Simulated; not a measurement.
# K2Lu3: from a guess to a relaxed structure, part 3 of 3

Aim: relax a trial structure of K2Lu3 and see where it ends.

DFT PBE, scalar-relativistic, plane waves, PAW.

## Step 4: Final relaxation

The end of the coarse run is made exact in the group found at a tolerance of 0.06 Å and reduced to its primitive cell.

Input file input.yaml:

```yaml
crystal:
  lattice:
    - [5.7849751867, 0.0, 0.0]
    - [0.0, 5.7849751867, 0.0]
    - [0.0, 0.0, 5.7849751867]
  atoms:
    - { symbol: K, position: [0.5, 0.5, 0.5] }
    - { symbol: K, position: [0.0, 0.0, 0.0] }
    - { symbol: Lu, position: [0.5, 0.0, 0.0] }
    - { symbol: Lu, position: [0.0, 0.5, 0.0] }
    - { symbol: Lu, position: [0.0, 0.0, 0.5] }
basis:
  ecutwfc: 420
kpoints:
  mp_grid: { grid: [8, 8, 8] }
hamiltonian:
  xc: pbe
scf:
  occupations: { method: gaussian, width: 0.1 }
output:
  forces: true
  stress: true
  eigenvalues: true
relax:
  adjacent_minimum: "off"
  f_tol: 0.01
  max_steps: 80
  cell: { stress_tol: 0.05 }
```

Run with:

```
$ dft run input.yaml --threads 1 --pin off --max-ram 2048MiB --backend cpu --events-out ev --progress --plain --runs-dir out
```

Output:

```text
Warning: RAYON_NUM_THREADS=1 ignored (pool sized by the plan → 1); use --threads N
Engine: dft, aarch64-unknown-linux-gnu
Pseudopotentials: kind: paw
Pseudopotential: K, paw, valence charge 9, recommended cutoff 420 eV (normal), K.paw
Pseudopotential: Lu, paw, valence charge 25, recommended cutoff 420 eV (normal), Lu.paw
Functional definition: PBE
  parameter kappa = 0.804
  parameter beta = 0.06672455060314922
  exchange = pbe_x(kappa = kappa, mu = beta*pi^2/3)
  correlation = pbe_c(beta = beta)
Crystal: 5 atoms, lattice volume = 193.600 Å³
Basis set: ecut = 420 eV, 3791 PW (Γ), exchange–correlation on 80×80×80 points (8 copies of the dense FFT grid, shifted against one another)
Bands: 56, of which v1, the nominal top of the filled ones, is band 47 counted from 1 (46 counted from 0)
Symmetry: 48 space group operations
Space group: Pm-3m (ITA 221), of the structure as read, at distance tolerance 5.8e-5 Å
k-points: 35 of 512
Non-local potential: K, projectors of the file, l = 0: 3, l = 1: 2, l = 2: 2
Non-local potential: Lu, projectors of the file, l = 0: 3, l = 1: 2, l = 2: 2, l = 3: 3
PAW form: soft (Blöchl's): semilocal exchange-correlation on the pseudo side does not see the compensation charge
PAW one-centre angular grid: K, 110 points (default); XC on 64 Gauss nodes
PAW one-centre angular grid: Lu, 590 points (default); XC on 64 Gauss nodes
Initial density: superposition of atomic densities (neutral atoms: chi_scale 0, normalization atom), corrected by the library's trained network
Initial wavefunctions: pseudopotential atomic-orbital guess
Functional: x = pbe(κ = 0.804, μ = 0.2195149727645171), c = pbe(β = 0.06672455060314922)
SCF iter   1: F=—  HF=-47266.064798 eV  |F-HF|=—  |Δ(HF+E_count)|=         —  Δρ=4.82e-3  dr2=3.49e-2  ethr=1.77e-3  ⟨swp⟩=7.8  Hψ=7900  notcnv=0
preconditioner: auto → Kerker (q_TF=auto, 2.414 Å⁻¹)  [metal: Δε(μ)=0.003 eV  Ē_g=8.222 eV  σ=0.100 eV  W_gap=0.02  n_scr=32 (ndim 8)  ℏωp=21.5 eV  f_vac=0.000  D(μ)=8.75/eV (n_scr^D=80)]
SCF iter   2: F=—  HF=-47266.060176 eV  |F-HF|=—  |Δ(HF+E_count)|=   4.62e-3  Δρ=2.96e-3  dr2=1.51e-2  ethr=3.75e-5  ⟨swp⟩=2.2  Hψ=4067  notcnv=0  defer=4
SCF iter   3: F=—  HF=-47266.054085 eV  |F-HF|=—  |Δ(HF+E_count)|=   6.09e-3  Δρ=2.34e-3  dr2=1.05e-2  ethr=1.62e-5  ⟨swp⟩=2.9  Hψ=4164  notcnv=0  defer=4
SCF iter   4: F=—  HF=-47266.055085 eV  |F-HF|=—  |Δ(HF+E_count)|=   1.00e-3  Δρ=7.57e-4  dr2=1.63e-3  ethr=1.13e-5  ⟨swp⟩=2.0  Hψ=3299  notcnv=0  defer=9
SCF iter   5: F=—  HF=-47266.054936 eV  |F-HF|=—  |Δ(HF+E_count)|=   1.49e-4  Δρ=2.65e-4  dr2=2.34e-4  ethr=1.75e-6  ⟨swp⟩=2.0  Hψ=3483  notcnv=0  defer=9
SCF iter   6: F=—  HF=-47266.054913 eV  |F-HF|=—  |Δ(HF+E_count)|=   2.34e-5  Δρ=9.45e-5  dr2=3.32e-5  ethr=2.51e-7  ⟨swp⟩=2.0  Hψ=3787  notcnv=0  defer=16
SCF iter   7: F=—  HF=-47266.054855 eV  |F-HF|=—  |Δ(HF+E_count)|=   5.78e-5  Δρ=3.18e-5  dr2=4.15e-6  ethr=3.57e-8  ⟨swp⟩=2.6  Hψ=4057  notcnv=0  defer=16
SCF iter   8: F=—  HF=-47266.054854 eV  |F-HF|=—  |Δ(HF+E_count)|=   3.57e-7  Δρ=1.67e-5  dr2=9.22e-7  ethr=4.46e-9  ⟨swp⟩=2.7  Hψ=3526  notcnv=0  defer=16
SCF iter   9: F=—  HF=-47266.054853 eV  |F-HF|=—  |Δ(HF+E_count)|=   1.39e-6  Δρ=5.14e-6  dr2=8.66e-8  ethr=1.08e-10  ⟨swp⟩=12.5  Hψ=14922  notcnv=0
SCF iter  10: F=-47266.054853 eV  HF=-47266.054853 eV  |F-HF|=6.80e-9  |Δ(HF+E_count)|=   2.17e-7  Δρ=1.24e-6  dr2=7.61e-9  ethr=9.31e-11  ⟨swp⟩=6.0  Hψ=9552  notcnv=0
SCF 1 converged in 10 iterations: F = -47266.054853 eV  dr2 = 7.61e-9
relax step   1: F+E_penalty+E_count = -47266.05485275 eV  Δ(F+E_penalty+E_count) = +0.000e0 eV  max|allowed force component| = 4.247e-29 eV/Å  Δτ_max = 0.0000 Å  P = +0.203 GPa  Ω = 193.600 Å³  (10 SCF iters, dr2 threshold 1.00e-7 eV, accepted)
Crystal: 5 atoms, lattice volume = 194.636 Å³
Initial density: handed on by an earlier stage of this run
Initial wavefunctions: those handed on with the density
iter 1 solved again at ethr=6.20e-8 eV; its pass at ethr=3.10e-3 eV (dr2=5.77e-5 eV) is discarded
SCF iter   1: F=—  HF=-47266.055865 eV  |F-HF|=—  |Δ(HF+E_count)|=         —  Δρ=1.10e-4  dr2=4.23e-5  ethr=6.20e-8  ⟨swp⟩=3.3  Hψ=11655  notcnv=0
preconditioner: auto → Kerker (q_TF=auto, 2.412 Å⁻¹)  [metal: Δε(μ)=0.007 eV  Ē_g=8.188 eV  σ=0.100 eV  W_gap=0.04  n_scr=32 (ndim 8)  ℏωp=21.5 eV  f_vac=0.000  D(μ)=8.93/eV (n_scr^D=80)]
SCF iter   2: F=—  HF=-47266.055802 eV  |F-HF|=—  |Δ(HF+E_count)|=   6.22e-5  Δρ=6.87e-5  dr2=2.37e-5  ethr=4.55e-8  ⟨swp⟩=2.0  Hψ=2695  notcnv=0
SCF iter   3: F=—  HF=-47266.055805 eV  |F-HF|=—  |Δ(HF+E_count)|=   2.55e-6  Δρ=4.37e-5  dr2=6.72e-6  ethr=2.55e-8  ⟨swp⟩=2.0  Hψ=3421  notcnv=0
SCF iter   4: F=—  HF=-47266.055800 eV  |F-HF|=—  |Δ(HF+E_count)|=   5.09e-6  Δρ=1.88e-5  dr2=1.26e-6  ethr=7.22e-9  ⟨swp⟩=2.9  Hψ=4687  notcnv=0
SCF iter   5: F=—  HF=-47266.055800 eV  |F-HF|=—  |Δ(HF+E_count)|=   2.33e-7  Δρ=7.38e-6  dr2=1.70e-7  ethr=1.35e-9  ⟨swp⟩=2.0  Hψ=3531  notcnv=0
SCF iter   6: F=-47266.055800 eV  HF=-47266.055800 eV  |F-HF|=2.65e-8  |Δ(HF+E_count)|=   2.72e-8  Δρ=3.11e-6  dr2=4.57e-8  ethr=1.11e-10  ⟨swp⟩=8.1  Hψ=10822  notcnv=0
SCF 2 converged in 6 iterations: F = -47266.055800 eV  dr2 = 4.57e-8
relax step   2: F+E_penalty+E_count = -47266.05579952 eV  Δ(F+E_penalty+E_count) = -9.468e-4 eV  max|allowed force component| = 3.771e-29 eV/Å  Δτ_max = 0.0000 Å  P = +0.133 GPa  Ω = 194.636 Å³  energy of the carried Pulay correction = -1.397e-4 eV  (6 SCF iters, dr2 threshold 1.03e-7 eV, accepted)
Crystal: 5 atoms, lattice volume = 196.652 Å³
Basis set: ecut = 420 eV, 3887 PW (Γ), exchange–correlation on 80×80×80 points (8 copies of the dense FFT grid, shifted against one another)
iter 1 solved again at ethr=2.39e-7 eV; its pass at ethr=3.10e-3 eV (dr2=2.23e-4 eV) is discarded
SCF iter   1: F=—  HF=-47266.056465 eV  |F-HF|=—  |Δ(HF+E_count)|=         —  Δρ=2.09e-4  dr2=1.58e-4  ethr=2.39e-7  ⟨swp⟩=4.1  Hψ=12298  notcnv=0
preconditioner: auto → Kerker (q_TF=auto, 2.408 Å⁻¹)  [metal: Δε(μ)=0.005 eV  Ē_g=8.192 eV  σ=0.100 eV  W_gap=0.03  n_scr=32 (ndim 8)  ℏωp=21.3 eV  f_vac=0.000  D(μ)=9.10/eV (n_scr^D=80)]
SCF iter   2: F=—  HF=-47266.056456 eV  |F-HF|=—  |Δ(HF+E_count)|=   8.23e-6  Δρ=1.31e-4  dr2=9.07e-5  ethr=1.70e-7  ⟨swp⟩=2.0  Hψ=2695  notcnv=0
SCF iter   3: F=—  HF=-47266.056393 eV  |F-HF|=—  |Δ(HF+E_count)|=   6.29e-5  Δρ=7.97e-5  dr2=3.00e-5  ethr=9.75e-8  ⟨swp⟩=2.0  Hψ=3170  notcnv=0
SCF iter   4: F=—  HF=-47266.056379 eV  |F-HF|=—  |Δ(HF+E_count)|=   1.43e-5  Δρ=3.34e-5  dr2=4.51e-6  ethr=3.23e-8  ⟨swp⟩=2.0  Hψ=3504  notcnv=0
SCF iter   5: F=—  HF=-47266.056378 eV  |F-HF|=—  |Δ(HF+E_count)|=   6.28e-7  Δρ=1.66e-5  dr2=8.47e-7  ethr=4.85e-9  ⟨swp⟩=2.0  Hψ=3559  notcnv=0
SCF iter   6: F=—  HF=-47266.056378 eV  |F-HF|=—  |Δ(HF+E_count)|=   3.58e-7  Δρ=5.92e-6  dr2=1.75e-7  ethr=9.10e-10  ⟨swp⟩=2.7  Hψ=4222  notcnv=0
SCF iter   7: F=-47266.056378 eV  HF=-47266.056378 eV  |F-HF|=1.91e-8  |Δ(HF+E_count)|=   4.19e-8  Δρ=3.42e-6  dr2=2.35e-8  ethr=4.78e-11  ⟨swp⟩=7.0  Hψ=12520  notcnv=0
SCF 3 converged in 7 iterations: F = -47266.056378 eV  dr2 = 2.35e-8
relax step   3: F+E_penalty+E_count = -47266.05637804 eV  Δ(F+E_penalty+E_count) = -5.785e-4 eV  max|allowed force component| = 2.343e-29 eV/Å  Δτ_max = 0.0000 Å  P = +0.003 GPa  Ω = 196.652 Å³  energy of the carried Pulay correction = -4.096e-4 eV  (7 SCF iters, dr2 threshold 4.45e-8 eV, accepted)
Initial wavefunctions: pseudopotential atomic-orbital guess (no wavefunctions were taken with the density)
iter 1 solved again at ethr=4.18e-7 eV; its pass at ethr=3.10e-3 eV (dr2=3.88e-4 eV) is discarded
SCF iter   1: F=—  HF=-47266.056820 eV  |F-HF|=—  |Δ(HF+E_count)|=         —  Δρ=5.19e-5  dr2=2.25e-7  ethr=4.18e-7  ⟨swp⟩=4.2  Hψ=15931  notcnv=0
eigensolver tolerance schedule: the retry pair's looser diagonalisation over-reported the residual by 1722.73 of it (diagonalisation noise at 0.30 of the residual, at the tolerance the schedule requests for it); recorded, not acted on — ethr = c·dr2/N_el stays at c = 1.0e-1
preconditioner: auto → Kerker (q_TF=auto, 2.408 Å⁻¹)  [metal: Δε(μ)=0.005 eV  Ē_g=8.188 eV  σ=0.100 eV  W_gap=0.03  n_scr=32 (ndim 8)  ℏωp=21.3 eV  f_vac=0.000  D(μ)=9.09/eV (n_scr^D=80)]
SCF iter   2: F=—  HF=-47266.056800 eV  |F-HF|=—  |Δ(HF+E_count)|=   1.95e-5  Δρ=2.68e-5  dr2=9.40e-8  ethr=2.42e-10  ⟨swp⟩=3.9  Hψ=6040  notcnv=0
SCF iter   3: F=—  HF=-47266.056813 eV  |F-HF|=—  |Δ(HF+E_count)|=   1.31e-5  Δρ=1.23e-5  dr2=1.88e-8  ethr=1.01e-10  ⟨swp⟩=2.0  Hψ=3514  notcnv=0
SCF iter   4: F=—  HF=-47266.056817 eV  |F-HF|=—  |Δ(HF+E_count)|=   3.46e-6  Δρ=8.99e-7  dr2=3.08e-9  ethr=2.02e-11  ⟨swp⟩=2.1  Hψ=3535  notcnv=0
SCF iter   5: F=—  HF=-47266.056817 eV  |F-HF|=—  |Δ(HF+E_count)|=  2.18e-10  Δρ=6.31e-7  dr2=1.48e-9  ethr=3.31e-12  ⟨swp⟩=3.2  Hψ=4346  notcnv=0
SCF iter   6: F=—  HF=-47266.056817 eV  |F-HF|=—  |Δ(HF+E_count)|=  2.11e-10  Δρ=2.64e-7  dr2=2.35e-10  ethr=1.59e-12  ⟨swp⟩=2.0  Hψ=3021  notcnv=0
SCF iter   7: F=-47266.056817 eV  HF=-47266.056817 eV  |F-HF|=1.46e-11  |Δ(HF+E_count)|=  1.67e-10  Δρ=8.06e-8  dr2=3.26e-11  ethr=1.00e-12  ⟨swp⟩=5.9  Hψ=12019  notcnv=0
SCF 4 converged in 7 iterations: F = -47266.056817 eV  dr2 = 3.26e-11
relax step   4: F+E_penalty+E_count = -47266.05681666 eV  Δ(F+E_penalty+E_count) = -4.386e-4 eV  max|allowed force component| = 1.693e-29 eV/Å  Δτ_max = 0.0000 Å  P = +0.004 GPa  Ω = 196.652 Å³  stress off target by 4.44e-3 GPa  SCF on the basis re-selected at this cell (its energy is not comparable with the rows above)  (7 SCF iters)
basis re-selected at this cell: Δ(F+E_penalty+E_count) = -4.386e-4 eV, ΔP = +0.002 GPa vs the last step (what re-selecting the basis moved, of the pressure what is left beyond the Pulay correction that the steps carried, after the strain that the cell walked since its last selection, with what the two solves' SCF thresholds leave and, on support functions, any second-order correction that the steps lacked; it is no measure of the basis error at this ecutwfc). This SCF's stress stands 4.44e-3 GPa from its target on what of the cell is left free (relax.cell.stress_tol is 5.00e-2 GPa) and its largest allowed force component is 1.69e-29 eV/Å (relax.f_tol is 1.00e-2 eV/Å): within both
SCF converged after 7 iterations
Free energy (F): -47266.056817 eV
Harris-Foulkes:  -47266.056817 eV  (|F-HF|=1.46e-11)
Internal energy: -47266.011389 eV  (E = F + TS)
E sigma→0 (E₀):  -47266.034103 eV
Entropy (-TS):   -0.045428 eV (-9.086 meV/atom)
Fermi energy:    7.447916 eV
--- Per-component energies (eV) ---
  E_band       = -716.838955
  E_kinetic    = 1750.037349
  E_local      = -25904.358795  (includes V_loc(G=0)·N_el)
  E_nonlocal   = 1763.156701
  E_hartree    = 10884.521864
  E_xc         = -916.269212
  E_vxc        = -1093.341857  (∫ρ·V_xc dr)
  E_paw        = -23687.992507  (= ΣΔE_a)
  E_vpaw       = 998.623910  (= ΣTr[D̂ρ^β])
  E_aug_tail   = 0.000107  (compensation charges beyond the density's cutoff)
  E_ewald      = -11155.106896
  E_smearing   = -0.045428  (= −TS)
  E_closure    = 0.000000  (closes the sum)
  Σ components = -47266.056817   (vs F -47266.056817, Δ=0.00e0)
--- Forces (eV/Å), atoms counted from 1 ---
  atom   1  K      0.00000000    -0.00000000    -0.00000000
  atom   2  K     -0.00000000     0.00000000    -0.00000000
  atom   3  Lu    -0.00000000     0.00000000     0.00000000
  atom   4  Lu    -0.00000000    -0.00000000    -0.00000000
  atom   5  Lu     0.00000000     0.00000000    -0.00000000
  max |Σ_I F_I| component: 2.09e-29 eV/Å
--- Stress (GPa, compression-positive) ---
        0.004443       0.000000       0.000000
        0.000000       0.004443       0.000000
        0.000000       0.000000       0.004443
  P = ⅓ Tr σ = 0.0044 GPa (0.044 kbar)
--- Band table (eV; the first three rows and the last of 35) ---
  k-point 0: bands = ["-49.8632", "-49.8610", "-49.8610", "-23.8894", "-23.0159", "-20.6034", "-20.6034", "-20.6034", "-20.4560", "-20.4560", "-20.4560", "-20.4544", "-20.4544", "-20.4544", "-7.5300", "-7.5300", "-7.5300", "-6.5308", "-6.5308", "-6.5308", "1.4084", "1.4084", "1.4084", "1.4198", "1.4198", "1.4198", "1.4220", "1.4220", "1.4220", "1.4367", "1.4367", "1.4367", "1.4385", "1.4398", "1.4398", "1.4398", "1.4509", "1.4509", "1.4509", "1.4558", "1.4558", "3.3621", "6.5925", "6.5925", "6.8779", "6.8779", "6.8779", "7.7039", "8.7024", "8.7024", "8.7870", "8.7870", "8.7870", "9.6137", "9.6137", "9.6137"]
  k-point 1: bands = ["-49.8631", "-49.8611", "-49.8610", "-23.8925", "-23.0159", "-20.6030", "-20.6030", "-20.5959", "-20.4566", "-20.4562", "-20.4562", "-20.4546", "-20.4546", "-20.4544", "-7.5509", "-7.5306", "-7.5306", "-6.5318", "-6.5308", "-6.5308", "1.4071", "1.4085", "1.4085", "1.4194", "1.4194", "1.4200", "1.4213", "1.4216", "1.4216", "1.4365", "1.4369", "1.4369", "1.4390", "1.4397", "1.4397", "1.4399", "1.4503", "1.4506", "1.4506", "1.4551", "1.4558", "3.4537", "6.4684", "6.6807", "6.9028", "6.9298", "6.9298", "7.6839", "8.6889", "8.7175", "8.7175", "8.7929", "8.8187", "9.5415", "9.6371", "9.6371"]
  k-point 2: bands = ["-49.8629", "-49.8613", "-49.8610", "-23.9002", "-23.0159", "-20.6020", "-20.6020", "-20.5778", "-20.4582", "-20.4567", "-20.4567", "-20.4550", "-20.4550", "-20.4545", "-7.6011", "-7.5321", "-7.5321", "-6.5344", "-6.5310", "-6.5310", "1.4039", "1.4089", "1.4089", "1.4182", "1.4182", "1.4202", "1.4205", "1.4212", "1.4212", "1.4362", "1.4374", "1.4374", "1.4395", "1.4395", "1.4403", "1.4405", "1.4488", "1.4499", "1.4499", "1.4533", "1.4558", "3.7153", "6.0564", "6.9405", "6.9673", "7.0714", "7.0714", "7.7587", "8.5436", "8.5436", "8.6191", "8.8518", "9.1269", "9.3689", "9.6855", "9.6855"]
  k-point 34: bands = ["-49.8617", "-49.8617", "-49.8617", "-23.9535", "-23.0157", "-20.5648", "-20.5648", "-20.5239", "-20.4784", "-20.4784", "-20.4784", "-20.4377", "-20.4377", "-20.4377", "-7.6805", "-7.6805", "-7.6805", "-6.5348", "-6.5348", "-6.5348", "1.3990", "1.4004", "1.4004", "1.4029", "1.4029", "1.4029", "1.4284", "1.4284", "1.4284", "1.4350", "1.4350", "1.4350", "1.4406", "1.4406", "1.4420", "1.4420", "1.4420", "1.4513", "1.4513", "1.4513", "1.4611", "5.9644", "5.9644", "5.9644", "7.1463", "7.5055", "7.5055", "7.5055", "8.0531", "8.8348", "8.8348", "8.8348", "9.8906", "9.8906", "9.8906", "10.1314"]
--- Relaxed structure (3 steps of the walk, 3 accepted, 1 SCFs on fresh bases) ---
  F+E_penalty+E_count = -47266.05681666 eV   max|allowed force component| = 1.693e-29 eV/Å   (the final SCF, on the basis selected at the relaxed cell)
  cell:  # Å, volume = 196.6518 Å³
    - [5.815217551977279, 0.0, -4.49383653690355e-34]
    - [0.0, 5.815217551977279, 2.407412430484045e-34]
    - [-4.49383653690355e-34, 2.407412430484045e-34, 5.815217551977279]
  atoms:
    - { symbol: K, position: [0.5, 0.5, 0.5] }
    - { symbol: K, position: [1.837992021327813e-36, -1.5388848291973703e-37, -9.536751052583076e-38] }
    - { symbol: Lu, position: [0.5, -1.1053961450073998e-37, -5.201864212701807e-38] }
    - { symbol: Lu, position: [-2.427536616536371e-37, 0.5, -8.669773586908294e-39] }
    - { symbol: Lu, position: [2.7743276010102183e-37, -6.719074616248508e-38, 0.5] }
```

It took 1.8 min on 1 thread of Arm Neoverse V2, shared host; peak memory 0.58 GiB.

The steps of the relaxation:

| step | energy from step 1 (eV/cell) | largest force component (eV/Å) | pressure (GPa) | volume (Å³) |
| --- | --- | --- | --- | --- |
| 1 | 0.0000 | 0.0000 | 0.20 | 193.60 |
| 2 | -0.0009 | 0.0000 | 0.13 | 194.64 |
| 3 | -0.0015 | 0.0000 | 0.00 | 196.65 |
| 4 | -0.0020 | 0.0000 | 0.00 | 196.65 |

Step 1 is the start. Step 4 repeats the geometry before it on a plane-wave basis chosen anew for that cell, so its energy need not be comparable with the rows above.

|  | before | after | change |
| --- | --- | --- | --- |
| a (Å) | 5.785 | 5.815 | +0.5 % |
| b (Å) | 5.785 | 5.815 | +0.5 % |
| c (Å) | 5.785 | 5.815 | +0.5 % |
| volume (Å³/atom) | 38.72 | 39.33 | +1.6 % |
| shortest distance (Å) | 2.892 | 2.908 | +0.5 % |
| space group (0.01 Å) | Pm-3m | Pm-3m | same |

The run keeps the 48 symmetry operations of the start, so it could not have lowered the symmetry.

## Step 5: Outcome

The summary covers parts 1 to 3. Changes of volume or cell count from the first structure of part 1.

```
                              quantity                                                                      value
symmetry at the end (tolerance 0.05 Å)                                                space group Pm-3m (No. 221)
                     conventional cell  a = 5.815 Å, b = 5.815 Å, c = 5.815 Å, α = 90.00°, β = 90.00°, γ = 90.00°
                                volume                                                              39.33 Å³/atom
              energy over the elements                                                              +1.36 eV/atom
                       gap on the mesh                                                               none (metal)
```

What this shows: The space group Pm-3m (No. 221) is kept, and the volume per atom grows by 36.9 % from the first guess. With a positive formation energy it can't be a ground state. No finished test with a distortion of lower symmetry is shown, so the end may be a saddle point. The runs treat Lu without spin-orbit coupling.
